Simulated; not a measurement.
# Zr: response to strain, part 2 of 2

Aim: deform Zr (equal xx and yy strain of -2 %) and compute stress, forces and field gradients with LAPW, PAW and all-electron datasets made for the crystal.

DFT PBEsol; a database cell (COD). «Crystal datasets» are all-electron PAW datasets made for this crystal. The steps go on from the part before.

## Step 5: Datasets made for this crystal

File input.yaml:

```yaml
crystal:
  lattice:
    - [3.167358258, 0.0, 0.0]
    - [-1.583679129, 2.7430127143, 0.0]
    - [0.0, 0.0, 5.147]
  atoms:
    - { symbol: Zr, position: [0.3333333333, 0.6666666667, 0.25] }
    - { symbol: Zr, position: [0.6666666667, 0.3333333333, 0.75] }
kpoints:
  mp_grid: { grid: [13, 13, 7] }
scf:
  occupations: { method: fermi_dirac, width: 0.08 }
hamiltonian:
  xc: pbesol
  pseudopotentials: { kind: all_electron, datasets: crystal }
output:
  forces: true
  stress: true
  eigenvalues: true
  efg: { contact_densities: true }
```

Run with:

```console
$ dft run input.yaml --threads 1 --pin off --max-ram 3072MiB --backend cpu --events-out ev --progress --plain --runs-dir out
```

What it wrote:

```text
hamiltonian.pseudopotentials.datasets: crystal makes datasets for this crystal and solves the spheres of its atoms anew in each pass: cutoff 240.0 eV, the density's 960.0 eV; for an error of 0.50 meV an atom under PBE, 1.0 meV for the cell; an energy difference from a run of another recipe may be off by several times the error for the cell, under r2SCAN by more, where some 0.1 meV an atom stays at smaller errors; Zr in spheres of 1.376 Å, 12 of its electrons in bands
band count auto-derived: 21 (N_el = 24.0; filled up to band 12; 16 by the electrons, moments and atoms)
Zr: output.efg is read without spin–orbit coupling, which moves field gradients at and beside such atoms by some per cent and up to a factor of two; PAW files take it under magnetization.noncollinear and magnetization.spin_orbit
Engine: dft
Pseudopotentials: kind: all_electron
Pseudopotential: Zr, paw, valence charge 12, recommended cutoff 240 eV (normal), Koelling and Harmon's equation, gaussian nucleus
Functional definition: PBEsol
  exchange = pbesol_x
  correlation = pbesol_c
Crystal: 2 atoms, lattice volume = 44.718 Å³
Basis set: ecut = 240 eV, 379 PW (Γ), exchange–correlation on 36×36×54 points (8 copies of the dense FFT grid, shifted against one another)
Bands: 21, of which v1, the nominal top of the filled ones, is band 12 counted from 1 (11 counted from 0)
Symmetry: 24 space group operations
Space group: P63/mmc (ITA 194), of the structure as read, at distance tolerance 3.5e-5 Å
k-points: 84 of 1183
Non-local potential: Zr, projectors of the file, l = 0: 2, l = 1: 2, l = 2: 2
PAW form: soft (Blöchl's): semilocal exchange-correlation on the pseudo side does not see the compensation charge
PAW one-centre angular grid: Zr, 590 points (default); XC on its mesh's 1891 points in the sphere
Initial density: superposition of atomic densities (neutral atoms: chi_scale 0, normalization atom)
Initial wavefunctions: pseudopotential atomic-orbital guess
Functional: x = pbesol(κ = 0.804, μ = 0.12345679012345678), c = pbesol(β = 0.046)
iter 1 solved again at ethr=2.49e-3 eV; its pass at ethr=1.00e-1 eV (dr2=5.98e-1 eV) is discarded
SCF iter   1: F=—  HF=-195744.078924 eV  |F-HF|=—  |Δ(HF+E_count)|=         —  Δρ=3.26e-2  dr2=6.05e-1  ethr=2.49e-3  ⟨swp⟩=2.5  Hψ=9391  notcnv=0
preconditioner: auto → Kerker (q_TF=auto, 2.459 Å⁻¹)  [metal: Δε(μ)=0.011 eV  Ē_g=6.072 eV  σ=0.080 eV  W_gap=0.04  n_scr=10 (ndim 8)  ℏωp=15.7 eV  f_vac=0.000  D(μ)=1.84/eV (n_scr^D=22)]
SCF iter   2: F=—  HF=-195743.943926 eV  |F-HF|=—  |Δ(HF+E_count)|=   1.35e-1  Δρ=1.97e-2  dr2=2.25e-1  ethr=2.49e-3  ⟨swp⟩=2.0  Hψ=3528  notcnv=0
iter 3 solved again at ethr=1.36e-5 eV; its pass at ethr=9.36e-4 eV (dr2=3.26e-3 eV) is discarded
SCF iter   3: F=—  HF=-195743.871850 eV  |F-HF|=—  |Δ(HF+E_count)|=   7.21e-2  Δρ=3.56e-3  dr2=3.29e-3  ethr=1.36e-5  ⟨swp⟩=2.0  Hψ=8320  notcnv=0
SCF iter   4: F=—  HF=-195743.876605 eV  |F-HF|=—  |Δ(HF+E_count)|=   4.75e-3  Δρ=9.43e-4  dr2=2.89e-4  ethr=1.36e-5  ⟨swp⟩=3.0  Hψ=3155  notcnv=0
SCF iter   5: F=—  HF=-195743.877402 eV  |F-HF|=—  |Δ(HF+E_count)|=   7.97e-4  Δρ=2.09e-4  dr2=2.01e-5  ethr=1.20e-6  ⟨swp⟩=2.9  Hψ=4182  notcnv=0
SCF iter   6: F=—  HF=-195743.877402 eV  |F-HF|=—  |Δ(HF+E_count)|=   9.11e-8  Δρ=5.44e-5  dr2=1.41e-6  ethr=8.39e-8  ⟨swp⟩=2.3  Hψ=2897  notcnv=0
SCF iter   7: F=-195743.877402 eV  HF=-195743.877402 eV  |F-HF|=3.78e-10  |Δ(HF+E_count)|=   1.17e-7  Δρ=4.96e-6  dr2=6.15e-9  ethr=5.89e-9  ⟨swp⟩=3.0  Hψ=3127  notcnv=0
SCF 1 converged in 7 iterations: F = -195743.877400 eV  dr2 = 6.15e-9
  Residual-converged pass: ⟨swp⟩=3.7  Hψ=3897  notcnv=0  max |occ|·‖R‖ = 5.2e-6 eV (tolerance 5.3e-6 eV)  dr2=6.34e-9  dr2_onsite=5.42e-9  max |Δocc| = 4.9e-9
SCF converged after 7 iterations
Free energy (F): -195743.877400 eV
Harris-Foulkes:  -195743.877400 eV  (|F-HF|=3.78e-10)
Internal energy: -195743.832435 eV  (E = F + TS)
E sigma→0 (E₀):  -195743.854918 eV
Entropy (-TS):   -0.044965 eV (-22.482 meV/atom)
Past the cutoff: the bands carry plane waves up to 1.75 times it, of which those up to 1.5 times it add -0.000213 eV an atom, each by itself; the spheres take 0.000186 eV an atom off the energy for waves past 1.75 times it
By the cutoff:   a pressure is off by up to 0.006 GPa (1.2 times the spheres' own share and the shells' term, over an atom's volume, and 0.004 GPa: a bound that held against runs at twice the plane waves)
Past the cutoffs: a stress includes 0.0007 GPa for waves and charges beyond them, in addition to the slope of what the spheres take
In the spheres:  the bands' charges fall short by 9.5e-7 e at most (sound up to 1e-3)
Fermi energy:    16.358764 eV
--- Per-component energies (eV) ---
  The terms above E_closure are by the made datasets' own strengths, without shells solved beside the bands.
--- Forces (eV/Å), atoms counted from 1 ---
  atom   1  Zr     0.00000000     0.00000000     0.00000000
  atom   2  Zr     0.00000000     0.00000000     0.00000000
  max |Σ_I F_I| component: 7.40e-17 eV/Å
--- Stress (GPa, compression-positive) ---
        0.701137       0.000000       0.000000
       -0.000000       0.701137       0.000000
        0.000000       0.000000      -0.070119
  P = ⅓ Tr σ = 0.4441 GPa (4.441 kbar)
--- PAW observables at the nuclei: V_zz in 10²¹ V/m², potentials from the cell's mean, atoms counted from 1 ---
  atom   1  Zr V_zz =    +3.369973   η = 0.0000   by run symmetry: allowed
            electrostatic potential = -5927.219115 V   contact ρ = 489794.025939 e/Å³
  atom   2  Zr V_zz =    +3.369973   η = 0.0000   by run symmetry: allowed
            electrostatic potential = -5927.219115 V   contact ρ = 489794.025939 e/Å³
--- Band table (eV; the first three rows and the last of 84) ---
  k-point 0: bands = ["-32.2590", "-32.0875", "-10.8691", "-9.8760", "-9.8760", "-9.7559", "-9.7306", "-9.7306", "10.6445", "13.2240", "17.2309", "17.2775", "17.2775", "17.5626", "17.9641", "17.9641", "18.7370", "18.7370", "21.0487"]
  k-point 1: bands = ["-32.2507", "-32.0962", "-10.8176", "-9.8689", "-9.8689", "-9.8152", "-9.7378", "-9.7378", "10.8183", "13.2135", "17.1028", "17.2054", "17.2054", "17.2498", "17.8455", "17.8455", "18.9798", "18.9798", "21.0865"]
  k-point 2: bands = ["-32.2272", "-32.1203", "-10.6717", "-9.9789", "-9.8489", "-9.8489", "-9.7582", "-9.7582", "11.3065", "13.0965", "16.6486", "16.7810", "17.1189", "17.1189", "17.5784", "17.5784", "19.5474", "19.5474", "21.0618"]
  k-point 83: bands = ["-32.0533", "-32.0496", "-10.6263", "-10.6201", "-10.3959", "-10.3258", "-9.9570", "-9.9391", "14.5989", "14.6857", "15.2782", "15.2842", "16.3370", "16.4508", "18.2275", "18.7050", "21.0115", "21.2311", "24.3718"]
```

It took 7.9 s on 1 thread of Intel Xeon Platinum 8488C (Sapphire Rapids), shared host; peak memory 0.42 GiB.

Read from it: pressure 0.44 GPa; no gap; Vzz Zr1 3.37 (η = 0.00) (10²¹ V/m²).

## Step 6: Side by side

Stress (GPa, compression positive):

```
          method    xx    yy     zz    yz    xz    xy
            LAPW  0.70  0.70  -0.07  0.00  0.00  0.00
             PAW  0.67  0.67  -0.09  0.00  0.00  0.00
crystal datasets  0.70  0.70  -0.07  0.00  0.00  0.00
```

```
          method  pressure (GPa)  Vzz Zr1 (10²¹ V/m²)  SCF cycles, all passes
            LAPW            0.44                    –                       8
             PAW            0.42                 3.37                       6
crystal datasets            0.44                 3.37                       7
```

## Step 7: Summary of results

This closing draws on all 2 parts.

| quantity | value |
| --- | --- |
| pressure | LAPW 0.44, PAW 0.42, crystal datasets 0.44 GPa |
| largest shear or deviatoric stress (LAPW) | 0.51 GPa |

The largest part of the stress beyond the pressure is 0.51 GPa in size, in the zz component; the atoms are carried along and not relaxed. No run of the undeformed cell stands beside it, so the pressure holds what the given cell had before the change. PAW: stress within 0.03 GPa of LAPW. Crystal datasets: stress within 0.01 GPa of LAPW.
